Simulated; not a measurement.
**Er3O: one candidate of a structure search**

The task: take a trial cell of Er3O to zero force and stress.

Computed with an electronic-structure code (DFT PBE, scalar-relativistic, plane waves, PAW; 4f electrons in the core of a trivalent norm-conserving potential, unless a step's input says otherwise).

### Step 1. The starting structure

The structure is cubic, space group Fm-3m (No. 225). The conventional cell has a = 6.801 Å, b = 6.801 Å, c = 6.801 Å, α = 90.00°, β = 90.00°, γ = 90.00°. Er (site symmetry -43m) is surrounded by 4 Er at 2.94 Å and 4 O at 2.94 Å. Er (site symmetry m-3m) is surrounded by 8 Er at 2.94 Å. O (site symmetry m-3m) is surrounded by 8 Er at 2.94 Å.

Coordinates:

```
CELL_PARAMETERS angstrom
0.00000 3.40035 3.40035
3.40035 0.00000 3.40035
3.40035 3.40035 0.00000
ATOMIC_POSITIONS crystal
Er 0.25000 0.25000 0.25000
Er 0.75000 0.75000 0.75000
Er 0.50000 0.50000 0.50000
O 0.00000 0.00000 0.00000
```

The cell is invented: species swapped into a database cell of TaW3 (Fm-3m, No. 225), with O on the Ta sites and Er on the W sites. Lengths come from tabulated atomic sizes and are only a guess.

### Step 2. Probe: one point on a coarse mesh

input.yaml reads:

```yaml
crystal:
  lattice:
    - [0.0, 3.40035343, 3.40035343]
    - [3.40035343, 0.0, 3.40035343]
    - [3.40035343, 3.40035343, 0.0]
  atoms:
    - { symbol: Er, position: [0.25, 0.25, 0.25] }
    - { symbol: Er, position: [0.75, 0.75, 0.75] }
    - { symbol: Er, position: [0.5, 0.5, 0.5] }
    - { symbol: O, position: [0.0, 0.0, 0.0] }
basis:
  ecutwfc: 770
kpoints:
  mp_grid: { grid: [4, 4, 4] }
hamiltonian:
  xc: pbe
  pseudopotentials:
    kind: paw
    paw: { Er: "pseudopotentials/pbe/nc/lanthanide_3plus/Er.nc.paw" }
scf:
  occupations: { method: gaussian, width: 0.1 }
  lower_state_search: "off"
output:
  forces: true
  stress: true
  eigenvalues: true
```

Run with:

```
dft run input.yaml --threads 1 --pin off --max-ram 2560MiB --backend cpu --events-out ev --progress --plain --runs-dir out
```

The log of the run, cut to the lines that bear on the results:

```text
[...]
SCF converged after 12 iterations
Free energy (F): -4248.440698 eV
[...]
E sigma→0 (E₀):  -4248.429757 eV
Entropy (-TS):   -0.021883 eV (-5.471 meV/atom)
Fermi energy:    12.978154 eV
[...]
--- Forces (eV/Å), atoms counted from 1 ---
  atom   1  Er     0.00000000    -0.00000000     0.00000000
  atom   2  Er    -0.00000000    -0.00000000     0.00000000
  atom   3  Er     0.00000000    -0.00000000     0.00000000
  atom   4  O     -0.00000000    -0.00000000    -0.00000000
[...]
--- Stress (GPa, compression-positive) ---
       10.651858       0.000000      -0.000000
        0.000000      10.651858       0.000000
       -0.000000       0.000000      10.651858
  P = ⅓ Tr σ = 10.6519 GPa (106.519 kbar)
--- Band table (eV; the first three rows and the last of 8) ---
  k-point 0: bands = ["-37.6915", "-37.4998", "-37.3176", "-11.9353", "-11.9353", "-11.9353", "-11.6706", "-11.6706", "-11.6706", "-10.8729", "-10.8729", "-10.8729", "-4.5219", "8.7335", "9.2182", "9.2182", "9.2182", "11.1606", "11.1606", "14.0524", "14.0524", "14.0524", "15.1100", "15.1100"]
[...]
```

Wall time 3.1 s (1 thread of Arm Neoverse V1, shared host); peak memory 0.35 GiB.

Read-out: pressure 10.7 GPa, largest force 0.00 eV/Å, gap on this mesh none (metal). A cheap, loose relaxation comes first.

### Step 3. Coarse relaxation

input.yaml, as its differences from that of step 2:

```diff
@@ -26 +26,6 @@
   eigenvalues: true
+relax:
+  adjacent_minimum: "off"
+  f_tol: 0.04
+  max_steps: 70
+  cell: { stress_tol: 0.4 }
```

Run with:

```
dft run input.yaml --threads 1 --pin off --max-ram 2560MiB --backend cpu --events-out ev --progress --plain --runs-dir out
```

The log of the run:

```text
Warning: RAYON_NUM_THREADS=1 ignored (pool sized by the plan → 1); use --threads N
Er: read from a norm-conserving record beside PAW files; such a site has no one-centre terms, and under a hybrid no exact exchange with its core (scaled_semilocal), whatever hamiltonian.pseudopotentials.frozen_core_exchange says
Engine: dft, aarch64-unknown-linux-gnu
Pseudopotentials: kind: paw
Pseudopotential: Er, nc, valence charge 11, recommended cutoff 761.918815 eV (normal), <dir>
Pseudopotential: O, paw, valence charge 6, recommended cutoff 420 eV (normal), O.paw
Functional definition: PBE
  parameter kappa = 0.804
  parameter beta = 0.06672455060314922
  exchange = pbe_x(kappa = kappa, mu = beta*pi^2/3)
  correlation = pbe_c(beta = beta)
Crystal: 4 atoms, lattice volume = 78.633 Å³
Basis set: ecut = 770 eV, 3839 PW (Γ), exchange–correlation on 90×90×90 points (8 copies of the dense FFT grid, shifted against one another)
Bands: 24, of which v1, the nominal top of the filled ones, is band 20 counted from 1 (19 counted from 0)
Symmetry: 48 space group operations
Space group: Fm-3m (ITA 225), of the structure as read, at distance tolerance 4.3e-5 Å
k-points: 8 of 64
Non-local potential: Er, projectors of the file, l = 0: 2, l = 1: 2, l = 2: 2, l = 3: 1
Non-local potential: O, projectors of the file, l = 0: 2, l = 1: 2, l = 2: 1
PAW form: soft (Blöchl's): semilocal exchange-correlation on the pseudo side does not see the compensation charge
PAW one-centre angular grid: O, 110 points (default); XC on 64 Gauss nodes
Initial density: superposition of atomic densities (chi_scale 0.1, normalization cell, long waves kept (reshape's long-wave potential 0.00 eV rms))
Initial wavefunctions: pseudopotential atomic-orbital guess
Functional: x = pbe(κ = 0.804, μ = 0.2195149727645171), c = pbe(β = 0.06672455060314922)
SCF iter   1: F=—  HF=-4262.139030 eV  |F-HF|=—  |Δ(HF+E_count)|=         —  Δρ=3.02e-1  dr2=1.21e2  ethr=3.10e-3  ⟨swp⟩=5.9  Hψ=870  notcnv=0
preconditioner: auto → Kerker (q_TF=auto, 2.427 Å⁻¹)  [metal: Δε(μ)=0.041 eV  Ē_g=4.306 eV  σ=0.100 eV  W_gap=0.23  n_scr=14 (ndim 8)  ℏωp=16.2 eV  f_vac=0.000  D(μ)=6.04/eV (n_scr^D=64)]
SCF iter   2: F=—  HF=-4254.748066 eV  |F-HF|=—  |Δ(HF+E_count)|=    7.39e0  Δρ=2.15e-1  dr2=3.00e1  ethr=3.10e-3  ⟨swp⟩=4.8  Hψ=609  notcnv=0
SCF iter   3: F=—  HF=-4248.672810 eV  |F-HF|=—  |Δ(HF+E_count)|=    6.08e0  Δρ=5.16e-2  dr2=1.88e0  ethr=3.10e-3  ⟨swp⟩=4.5  Hψ=471  notcnv=0  defer=1
SCF iter   4: F=—  HF=-4248.508040 eV  |F-HF|=—  |Δ(HF+E_count)|=   1.65e-1  Δρ=2.22e-2  dr2=5.98e-1  ethr=3.10e-3  ⟨swp⟩=2.9  Hψ=365  notcnv=0  defer=1
SCF iter   5: F=—  HF=-4248.445198 eV  |F-HF|=—  |Δ(HF+E_count)|=   6.28e-2  Δρ=4.16e-3  dr2=1.88e-2  ethr=1.53e-3  ⟨swp⟩=2.4  Hψ=310  notcnv=0  defer=1
SCF iter   6: F=—  HF=-4248.442516 eV  |F-HF|=—  |Δ(HF+E_count)|=   2.68e-3  Δρ=2.97e-3  dr2=7.34e-3  ethr=4.83e-5  ⟨swp⟩=2.1  Hψ=224  notcnv=0  defer=1
SCF iter   7: F=—  HF=-4248.440710 eV  |F-HF|=—  |Δ(HF+E_count)|=   1.81e-3  Δρ=5.33e-4  dr2=5.98e-4  ethr=1.88e-5  ⟨swp⟩=2.0  Hψ=249  notcnv=0  defer=1
SCF iter   8: F=—  HF=-4248.440736 eV  |F-HF|=—  |Δ(HF+E_count)|=   2.60e-5  Δρ=8.99e-4  dr2=9.05e-4  ethr=1.53e-6  ⟨swp⟩=2.0  Hψ=209  notcnv=0  defer=1
SCF iter   9: F=—  HF=-4248.440634 eV  |F-HF|=—  |Δ(HF+E_count)|=   1.02e-4  Δρ=2.95e-4  dr2=1.26e-4  ethr=1.53e-6  ⟨swp⟩=1.9  Hψ=203  notcnv=0  defer=1
SCF iter  10: F=—  HF=-4248.440622 eV  |F-HF|=—  |Δ(HF+E_count)|=   1.16e-5  Δρ=1.37e-4  dr2=2.29e-5  ethr=3.23e-7  ⟨swp⟩=1.5  Hψ=197  notcnv=0  defer=1
SCF iter  11: F=—  HF=-4248.440698 eV  |F-HF|=—  |Δ(HF+E_count)|=   7.63e-5  Δρ=4.30e-6  dr2=2.04e-8  ethr=2.56e-10  ⟨swp⟩=8.0  Hψ=1111  notcnv=0
SCF iter  12: F=-4248.440698 eV  HF=-4248.440698 eV  |F-HF|=5.18e-11  |Δ(HF+E_count)|=   3.92e-9  Δρ=6.93e-7  dr2=3.05e-10  ethr=5.22e-11  ⟨swp⟩=2.9  Hψ=647  notcnv=0
SCF 1 converged in 12 iterations: F = -4248.440698 eV  dr2 = 3.05e-10
relax step   1: F+E_penalty+E_count = -4248.44069843 eV  Δ(F+E_penalty+E_count) = +0.000e0 eV  max|allowed force component| = 1.099e-17 eV/Å  Δτ_max = 0.0000 Å  P = +10.652 GPa  Ω = 78.633 Å³  (12 SCF iters, dr2 threshold 1.00e-7 eV, accepted)
Crystal: 4 atoms, lattice volume = 90.702 Å³
Basis set: ecut = 770 eV, 4477 PW (Γ), exchange–correlation on 90×90×90 points (8 copies of the dense FFT grid, shifted against one another)
Initial density: handed on by an earlier stage of this run
Initial wavefunctions: those handed on with the density
SCF iter   1: F=—  HF=-4249.257875 eV  |F-HF|=—  |Δ(HF+E_count)|=         —  Δρ=4.01e-2  dr2=2.40e0  ethr=3.10e-3  ⟨swp⟩=7.8  Hψ=980  notcnv=0
preconditioner: auto → Kerker (q_TF=auto, 2.370 Å⁻¹)  [metal: Δε(μ)=0.066 eV  Ē_g=3.349 eV  σ=0.100 eV  W_gap=0.36  n_scr=14 (ndim 8)  ℏωp=14.1 eV  f_vac=0.000  D(μ)=7.98/eV (n_scr^D=112)]
SCF iter   2: F=—  HF=-4248.981147 eV  |F-HF|=—  |Δ(HF+E_count)|=   2.77e-1  Δρ=1.06e-2  dr2=2.94e-1  ethr=3.10e-3  ⟨swp⟩=2.1  Hψ=274  notcnv=0  defer=1
SCF iter   3: F=—  HF=-4248.930859 eV  |F-HF|=—  |Δ(HF+E_count)|=   5.03e-2  Δρ=4.12e-3  dr2=3.06e-2  ethr=7.53e-4  ⟨swp⟩=2.0  Hψ=214  notcnv=0  defer=1
SCF iter   4: F=—  HF=-4248.921500 eV  |F-HF|=—  |Δ(HF+E_count)|=   9.36e-3  Δρ=1.01e-3  dr2=8.75e-4  ethr=7.83e-5  ⟨swp⟩=2.0  Hψ=323  notcnv=0  defer=1
SCF iter   5: F=—  HF=-4248.921580 eV  |F-HF|=—  |Δ(HF+E_count)|=   8.02e-5  Δρ=1.52e-4  dr2=1.14e-5  ethr=2.24e-6  ⟨swp⟩=2.0  Hψ=308  notcnv=0  defer=1
SCF iter   6: F=—  HF=-4248.921673 eV  |F-HF|=—  |Δ(HF+E_count)|=   9.22e-5  Δρ=3.95e-5  dr2=1.19e-6  ethr=2.93e-8  ⟨swp⟩=2.9  Hψ=310  notcnv=0  defer=1
SCF iter   7: F=-4248.921673 eV  HF=-4248.921673 eV  |F-HF|=1.35e-8  |Δ(HF+E_count)|=   4.72e-7  Δρ=5.85e-6  dr2=2.14e-8  ethr=1.03e-9  ⟨swp⟩=7.8  Hψ=995  notcnv=0
SCF 2 converged in 7 iterations: F = -4248.921673 eV  dr2 = 2.14e-8
relax step   2: F+E_penalty+E_count = -4248.92167302 eV  Δ(F+E_penalty+E_count) = -4.810e-1 eV  max|allowed force component| = 1.980e-17 eV/Å  Δτ_max = 0.0000 Å  P = +2.345 GPa  Ω = 90.702 Å³  energy of the carried Pulay correction = -7.318e-4 eV  (7 SCF iters, dr2 threshold 4.00e-7 eV, accepted)
Crystal: 4 atoms, lattice volume = 94.804 Å³
Basis set: ecut = 770 eV, 4645 PW (Γ), exchange–correlation on 90×90×90 points (8 copies of the dense FFT grid, shifted against one another)
iter 1 solved again at ethr=6.45e-4 eV; its pass at ethr=3.10e-3 eV (dr2=2.52e-1 eV) is discarded
SCF iter   1: F=—  HF=-4248.985300 eV  |F-HF|=—  |Δ(HF+E_count)|=         —  Δρ=1.27e-2  dr2=2.50e-1  ethr=6.45e-4  ⟨swp⟩=1.0  Hψ=1099  notcnv=0
preconditioner: auto → Kerker (q_TF=auto, 2.353 Å⁻¹)  [metal: Δε(μ)=0.028 eV  Ē_g=2.962 eV  σ=0.100 eV  W_gap=0.16  n_scr=14 (ndim 8)  ℏωp=13.8 eV  f_vac=0.000  D(μ)=7.76/eV (n_scr^D=88)]
SCF iter   2: F=—  HF=-4248.958800 eV  |F-HF|=—  |Δ(HF+E_count)|=   2.65e-2  Δρ=3.46e-3  dr2=3.10e-2  ethr=6.40e-4  ⟨swp⟩=2.0  Hψ=240  notcnv=0
SCF iter   3: F=—  HF=-4248.953902 eV  |F-HF|=—  |Δ(HF+E_count)|=   4.90e-3  Δρ=1.09e-3  dr2=2.13e-3  ethr=7.94e-5  ⟨swp⟩=2.0  Hψ=207  notcnv=0
SCF iter   4: F=—  HF=-4248.953129 eV  |F-HF|=—  |Δ(HF+E_count)|=   7.74e-4  Δρ=3.39e-4  dr2=1.00e-4  ethr=5.46e-6  ⟨swp⟩=2.0  Hψ=337  notcnv=0
SCF iter   5: F=—  HF=-4248.953227 eV  |F-HF|=—  |Δ(HF+E_count)|=   9.79e-5  Δρ=7.55e-5  dr2=4.85e-6  ethr=2.56e-7  ⟨swp⟩=2.0  Hψ=268  notcnv=0
SCF iter   6: F=-4248.953228 eV  HF=-4248.953228 eV  |F-HF|=5.50e-8  |Δ(HF+E_count)|=   1.42e-6  Δρ=2.11e-5  dr2=1.51e-7  ethr=1.03e-9  ⟨swp⟩=8.0  Hψ=1050  notcnv=0
SCF 3 converged in 6 iterations: F = -4248.953228 eV  dr2 = 1.51e-7
relax step   3: F+E_penalty+E_count = -4248.95322804 eV  Δ(F+E_penalty+E_count) = -3.156e-2 eV  max|allowed force component| = 2.472e-17 eV/Å  Δτ_max = 0.0000 Å  P = +0.191 GPa  Ω = 94.804 Å³  energy of the carried Pulay correction = -9.575e-4 eV  (6 SCF iters, dr2 threshold 4.00e-7 eV, accepted)
Basis set: ecut = 770 eV, 4645 PW (Γ), exchange–correlation on 96×96×96 points (8 copies of the dense FFT grid, shifted against one another)
Initial wavefunctions: pseudopotential atomic-orbital guess (no wavefunctions were taken with the density)
iter 1 solved again at ethr=1.09e-7 eV; its pass at ethr=3.10e-3 eV (dr2=4.26e-5 eV) is discarded
SCF iter   1: F=—  HF=-4248.960114 eV  |F-HF|=—  |Δ(HF+E_count)|=         —  Δρ=3.58e-4  dr2=7.18e-6  ethr=1.09e-7  ⟨swp⟩=3.9  Hψ=1443  notcnv=0
preconditioner: auto → Kerker (q_TF=auto, 2.353 Å⁻¹)  [metal: Δε(μ)=0.067 eV  Ē_g=2.865 eV  σ=0.100 eV  W_gap=0.36  n_scr=14 (ndim 8)  ℏωp=13.8 eV  f_vac=0.000  D(μ)=7.45/eV (n_scr^D=64)]
SCF iter   2: F=—  HF=-4248.960168 eV  |F-HF|=—  |Δ(HF+E_count)|=   5.39e-5  Δρ=1.86e-4  dr2=1.93e-6  ethr=1.84e-8  ⟨swp⟩=2.0  Hψ=323  notcnv=0
SCF iter   3: F=—  HF=-4248.960109 eV  |F-HF|=—  |Δ(HF+E_count)|=   5.90e-5  Δρ=2.93e-6  dr2=3.85e-9  ethr=4.94e-9  ⟨swp⟩=2.0  Hψ=323  notcnv=0
iter 4 did not close the SCF: its close was put off for the readings that it lacked (scf_convergence_deferred on its scf_iter line)
SCF iter   4: F=-4248.960109 eV  HF=-4248.960109 eV  |F-HF|=3.37e-10  |Δ(HF+E_count)|=   2.55e-9  Δρ=5.54e-7  dr2=5.55e-10  ethr=9.87e-12  ⟨swp⟩=2.2  Hψ=356  notcnv=0
iter 5 did not close the SCF: its close was put off for the readings that it lacked (scf_convergence_deferred on its scf_iter line)
SCF iter   5: F=-4248.960109 eV  HF=-4248.960109 eV  |F-HF|=4.55e-12  |Δ(HF+E_count)|=  2.18e-11  Δρ=2.04e-7  dr2=2.95e-11  ethr=1.42e-12  ⟨swp⟩=2.0  Hψ=215  notcnv=0
SCF iter   6: F=-4248.960109 eV  HF=-4248.960109 eV  |F-HF|=9.09e-13  |Δ(HF+E_count)|=  9.09e-13  Δρ=4.94e-8  dr2=3.81e-12  ethr=1.00e-12  ⟨swp⟩=2.6  Hψ=476  notcnv=0
SCF 4 converged in 6 iterations: F = -4248.960109 eV  dr2 = 3.81e-12
relax step   4: F+E_penalty+E_count = -4248.96010935 eV  Δ(F+E_penalty+E_count) = -6.881e-3 eV  max|allowed force component| = 2.515e-17 eV/Å  Δτ_max = 0.0000 Å  P = +0.359 GPa  Ω = 94.804 Å³  stress off target by 3.59e-1 GPa  SCF on the basis re-selected at this cell (its energy is not comparable with the rows above)  (6 SCF iters)
basis re-selected at this cell: Δ(F+E_penalty+E_count) = -6.881e-3 eV, ΔP = +0.168 GPa vs the last step (what re-selecting the basis moved, of the pressure what is left beyond the Pulay correction that the steps carried, after the strain that the cell walked since its last selection, with what the two solves' SCF thresholds leave and, on support functions, any second-order correction that the steps lacked; it is no measure of the basis error at this ecutwfc). The dense FFT grid was sized anew with the basis: this SCF ran on 48×48×48 points, the steps before it on 45×45×45, so part of this shift can come from that change (see relax.cell in the input reference). This SCF's stress stands 3.59e-1 GPa from its target on what of the cell is left free (relax.cell.stress_tol is 4.00e-1 GPa) and its largest allowed force component is 2.52e-17 eV/Å (relax.f_tol is 4.00e-2 eV/Å): within both
SCF converged after 6 iterations
Free energy (F): -4248.960109 eV
Harris-Foulkes:  -4248.960109 eV  (|F-HF|=9.09e-13)
Internal energy: -4248.922863 eV  (E = F + TS)
E sigma→0 (E₀):  -4248.941486 eV
Entropy (-TS):   -0.037246 eV (-9.312 meV/atom)
Fermi energy:    10.390044 eV
--- Per-component energies (eV) ---
  E_band       = -405.988679
  E_kinetic    = 1082.793144
  E_local      = -1972.291599  (includes V_loc(G=0)·N_el)
  E_nonlocal   = 31.133772
  E_hartree    = 600.637685
  E_xc         = -1013.245916
  E_vxc        = -715.390323  (∫ρ·V_xc dr)
  E_paw        = -156.213615  (= ΣΔE_a)
  E_vpaw       = -33.509185  (= ΣTr[D̂ρ^β])
  E_aug_tail   = 0.000152  (compensation charges beyond the density's cutoff)
  E_ewald      = -2821.736487
  E_smearing   = -0.037246  (= −TS)
  E_closure    = 0.000000  (closes the sum)
  Σ components = -4248.960109   (vs F -4248.960109, Δ=0.00e0)
--- Forces (eV/Å), atoms counted from 1 ---
  atom   1  Er    -0.00000000    -0.00000000    -0.00000000
  atom   2  Er     0.00000000     0.00000000     0.00000000
  atom   3  Er     0.00000000    -0.00000000    -0.00000000
  atom   4  O     -0.00000000     0.00000000    -0.00000000
  max |Σ_I F_I| component: 1.73e-18 eV/Å
--- Stress (GPa, compression-positive) ---
        0.359224       0.000000       0.000000
        0.000000       0.359224       0.000000
        0.000000       0.000000       0.359224
  P = ⅓ Tr σ = 0.3592 GPa (3.592 kbar)
--- Band table (eV; the first three rows and the last of 8) ---
  k-point 0: bands = ["-40.6484", "-40.5960", "-40.3312", "-14.6468", "-14.6468", "-14.6468", "-14.5517", "-14.5517", "-14.5517", "-14.0195", "-14.0195", "-14.0195", "-6.4123", "5.9953", "7.4017", "7.4017", "7.4017", "9.1384", "9.1384", "11.1404", "11.1404", "11.1404", "12.0184", "12.0184"]
  k-point 1: bands = ["-40.6360", "-40.6002", "-40.3398", "-14.7301", "-14.7230", "-14.7230", "-14.4896", "-14.4896", "-14.4126", "-14.0852", "-14.0041", "-14.0041", "-6.3925", "6.0765", "7.3468", "7.3468", "8.2754", "9.8259", "9.8259", "10.3640", "10.9114", "10.9114", "11.4114", "12.0642"]
  k-point 2: bands = ["-40.6170", "-40.6104", "-40.3490", "-14.7688", "-14.7688", "-14.6985", "-14.4632", "-14.4590", "-14.4590", "-14.0749", "-13.9876", "-13.9876", "-6.3750", "6.3137", "7.3416", "7.3416", "9.6538", "9.7020", "10.4359", "10.4601", "10.4601", "11.3871", "11.3871", "11.6701"]
  k-point 7: bands = ["-40.6103", "-40.6103", "-40.3560", "-14.9166", "-14.7138", "-14.7138", "-14.5884", "-14.3308", "-14.3258", "-14.0519", "-14.0519", "-13.9692", "-6.3697", "6.9694", "6.9694", "7.4809", "8.8469", "9.6338", "9.6338", "10.3692", "10.9895", "11.5885", "11.5885", "12.3440"]
--- Relaxed structure (3 steps of the walk, 3 accepted, 1 SCFs on fresh bases) ---
  F+E_penalty+E_count = -4248.96010935 eV   max|allowed force component| = 2.515e-17 eV/Å   (the final SCF, on the basis selected at the relaxed cell)
  cell:  # Å, volume = 94.8042 Å³
    - [1.9362413725003245e-33, 3.619088473504517, 3.619088473504517]
    - [3.619088473504517, 1.528611609868676e-34, 3.619088473504517]
    - [3.619088473504517, 3.619088473504517, 7.643058049343386e-34]
  atoms:
    - { symbol: Er, position: [0.24999999999999997, 0.24999999999999997, 0.24999999999999997] }
    - { symbol: Er, position: [0.7500000000000001, 0.7500000000000001, 0.7500000000000001] }
    - { symbol: Er, position: [0.49999999999999994, 0.49999999999999994, 0.49999999999999994] }
    - { symbol: O, position: [2.982349447128014e-33, -3.059639385968973e-33, -1.3770563846816276e-33] }
```

Run time: 11 s. Hardware: 1 thread of Arm Neoverse V1, shared host; peak memory 0.39 GiB.

Step by step:

```csv
step,energy from step 1 (eV/cell),largest force component (eV/Å),pressure (GPa),volume (Å³)
1,0.0000,0.0000,10.65,78.63
2,-0.4810,0.0000,2.35,90.70
3,-0.5125,0.0000,0.19,94.80
4,-0.5194,0.0000,0.36,94.80
```

Step 1 is the start. Step 4 repeats the geometry before it on a plane-wave basis chosen anew for that cell, so its energy need not be comparable with the rows above.

Lengths and angles in the start's conventional setting:

|  | before | after | change |
| --- | --- | --- | --- |
| a (Å) | 6.801 | 7.238 | +6.4 % |
| b (Å) | 6.801 | 7.238 | +6.4 % |
| c (Å) | 6.801 | 7.238 | +6.4 % |
| volume (Å³/atom) | 19.66 | 23.70 | +20.6 % |
| shortest distance (Å) | 2.945 | 3.134 | +6.4 % |
| space group (0.01 Å) | Fm-3m | Fm-3m | same |

Forces and stress were held to the start's 48 operations: a distortion of lower symmetry was not tested.

(Part 1 of 2 ends here.)
